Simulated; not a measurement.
# Molecular dynamics of Rb$_{7}$Pt$_{4}$Cl$_{24}$, charge -1

input.yaml

```yaml
crystal:
  lattice:
    - [9.884, 0.0, 0.0]
    - [0.0, 9.884, 0.0]
    - [0.0, 0.0, 9.884]
  atoms:
    - { symbol: Rb, position: [0.25, 0.25, 0.25] }
    - { symbol: Rb, position: [0.75, 0.75, 0.75] }
    - { symbol: Pt, position: [0.0, 0.0, 0.0] }
    - { symbol: Cl, position: [0.235, 0.5, 0.5] }
    - { symbol: Cl, position: [0.5, 0.235, 0.5] }
    - { symbol: Cl, position: [0.765, 0.5, 0.5] }
    - { symbol: Cl, position: [0.5, 0.765, 0.5] }
    - { symbol: Cl, position: [0.5, 0.5, 0.235] }
    - { symbol: Cl, position: [0.5, 0.5, 0.765] }
    - { symbol: Rb, position: [0.75, 0.75, 0.25] }
    - { symbol: Rb, position: [0.25, 0.25, 0.75] }
    - { symbol: Pt, position: [0.5, 0.5, 0.0] }
    - { symbol: Cl, position: [0.735, 0.0, 0.5] }
    - { symbol: Cl, position: [0.0, 0.735, 0.5] }
    - { symbol: Cl, position: [0.265, 0.0, 0.5] }
    - { symbol: Cl, position: [0.0, 0.265, 0.5] }
    - { symbol: Cl, position: [0.0, 0.0, 0.235] }
    - { symbol: Cl, position: [0.0, 0.0, 0.765] }
    - { symbol: Rb, position: [0.75, 0.25, 0.75] }
    - { symbol: Pt, position: [0.5, 0.0, 0.5] }
    - { symbol: Cl, position: [0.735, 0.5, 0.0] }
    - { symbol: Cl, position: [0.0, 0.235, 0.0] }
    - { symbol: Cl, position: [0.265, 0.5, 0.0] }
    - { symbol: Cl, position: [0.0, 0.765, 0.0] }
    - { symbol: Cl, position: [0.0, 0.5, 0.735] }
    - { symbol: Cl, position: [0.0, 0.5, 0.265] }
    - { symbol: Rb, position: [0.25, 0.75, 0.75] }
    - { symbol: Rb, position: [0.75, 0.25, 0.25] }
    - { symbol: Pt, position: [0.0, 0.5, 0.5] }
    - { symbol: Cl, position: [0.235, 0.0, 0.0] }
    - { symbol: Cl, position: [0.5, 0.735, 0.0] }
    - { symbol: Cl, position: [0.765, 0.0, 0.0] }
    - { symbol: Cl, position: [0.5, 0.265, 0.0] }
    - { symbol: Cl, position: [0.5, 0.0, 0.735] }
    - { symbol: Cl, position: [0.5, 0.0, 0.265] }
total_charge: -1
basis:
  ecutwfc: 420.0
kpoints:
  mp_grid: { grid: [1, 1, 1] }
hamiltonian:
  xc: pbe
  dispersion: d3bj
scf:
  occupations: { method: fermi_dirac, width: 0.05 }
  lower_state_search: "off"
  convergence: { dr2_threshold: 0.001 }
  max_iter: 84
md:
  timestep: 2
  n_steps: 200
  ensemble: nvt_nose_hoover
  temperature: 1200.0
  initial_velocities: maxwell_boltzmann
  seed: 750592
  nose_hoover: { tau: 50.0, chain_length: 5 }
```

Command:

```bash
$ dft run input.yaml --threads 2 --pin off --max-ram 5120MiB --backend cpu --events-out ev --progress --plain --runs-dir out
```

It starts from an unrelaxed structure (largest force component 0.32 eV/Å).

Output, in part (step lines):

```
md step     0: t =     0.00 fs  T =  1200.0 K  F+E_penalty+E_count = -98914.91558427 eV  E_kin = 5.273808 eV  conserved = -98909.64177631 eV  (6 SCF iters)
[... lines left out ...]
```

The steps, from the saved trajectory:

| time (fs) | T (K) | potential energy less start (eV) | conserved less start (meV/atom) |
| --- | --- | --- | --- |
| 0 | 1200 | 0.000 | 0.00 |
| 12 | 1071 | 0.575 | 0.07 |
| 24 | 868 | 1.531 | 0.12 |
| 36 | 744 | 2.248 | 0.08 |
| 48 | 636 | 3.025 | 0.14 |
| 60 | 569 | 3.687 | 0.16 |
| 72 | 591 | 3.895 | 0.19 |
| 84 | 680 | 3.759 | 0.17 |
| 96 | 795 | 3.546 | 0.16 |
| 108 | 838 | 3.706 | 0.15 |
| 120 | 725 | 4.537 | 0.20 |
| 132 | 619 | 5.292 | 0.24 |
| 144 | 693 | 5.263 | 0.21 |
| 156 | 839 | 4.965 | 0.23 |
| 168 | 1040 | 4.462 | 0.24 |
| 180 | 1291 | 3.740 | 0.22 |
| 192 | 1476 | 3.220 | 0.22 |
| 204 | 1520 | 3.132 | 0.22 |
| 216 | 1414 | 3.503 | 0.21 |
| 228 | 1174 | 4.374 | 0.25 |
| 240 | 911 | 5.393 | 0.28 |
| 252 | 815 | 5.798 | 0.29 |
| 264 | 888 | 5.600 | 0.29 |
| 276 | 1072 | 5.079 | 0.28 |
| 288 | 1280 | 4.589 | 0.26 |
| 300 | 1395 | 4.504 | 0.28 |
| 312 | 1450 | 4.541 | 0.28 |
| 324 | 1449 | 4.645 | 0.24 |
| 336 | 1305 | 5.233 | 0.27 |
| 348 | 1174 | 5.725 | 0.30 |
| 360 | 1134 | 5.840 | 0.28 |
| 372 | 1116 | 5.902 | 0.30 |
| 384 | 1168 | 5.689 | 0.28 |
| 396 | 1252 | 5.348 | 0.24 |

The run went to its last step. The conserved energy stayed within 0.31 meV per atom of its start (net change 0.24 meV per atom), so the integration is sound. A run of 0.4 ps of so small a system gives no equilibrium averages. The SCF threshold is loose, so the forces are noisy. Limits of this set-up: coarse k mesh, a small cell, in which the defect meets its images, a typed lattice constant that wasn't relaxed here, charged cell in a uniform background, uncorrected.

Mean squared displacements from the first frame to the last, about the centre of mass: Rb 0.34 Å², Pt 0.11 Å², Cl 0.26 Å².

Last frame:

```xyz
35
Lattice="9.8840 0.0000 0.0000 0.0000 9.8840 0.0000 0.0000 0.0000 9.8840" Properties=species:S:1:pos:R:3
Rb 2.386 2.358 2.826
Rb 7.813 7.353 7.271
Pt 0.221 0.129 0.024
Cl 2.294 4.798 4.472
Cl 5.119 2.187 4.646
Cl 7.415 4.716 5.158
Cl 4.796 7.310 4.416
Cl 5.422 5.007 2.404
Cl 4.489 4.979 7.663
Rb 7.613 7.610 2.184
Rb 2.713 2.520 7.146
Pt 4.931 5.176 0.176
Cl 7.043 -0.011 4.618
Cl 0.099 7.133 4.573
Cl 2.323 0.186 5.163
Cl -0.537 2.384 4.900
Cl -0.410 0.324 2.166
Cl -0.031 -0.411 7.292
Rb 7.842 2.451 7.806
Pt 4.713 -0.250 4.560
Cl 7.322 4.696 -0.204
Cl 0.477 2.466 -0.384
Cl 2.712 5.472 1.044
Cl 0.233 7.621 0.649
Cl -0.031 5.189 7.307
Cl -0.257 4.452 2.525
Rb 2.347 7.529 8.493
Rb 6.963 2.393 2.370
Pt -0.168 4.838 4.940
Cl 2.513 0.047 0.195
Cl 5.415 7.368 -0.051
Cl 7.739 -0.025 -0.204
Cl 4.755 2.860 -0.133
Cl 5.177 0.036 7.033
Cl 4.553 0.017 2.352
```

Run time: 11 min on 2 threads of Intel(R) Xeon(R) CPU @ 2.80GHz (Skylake/Cascade Lake) (shared host), peak memory 1 GiB.
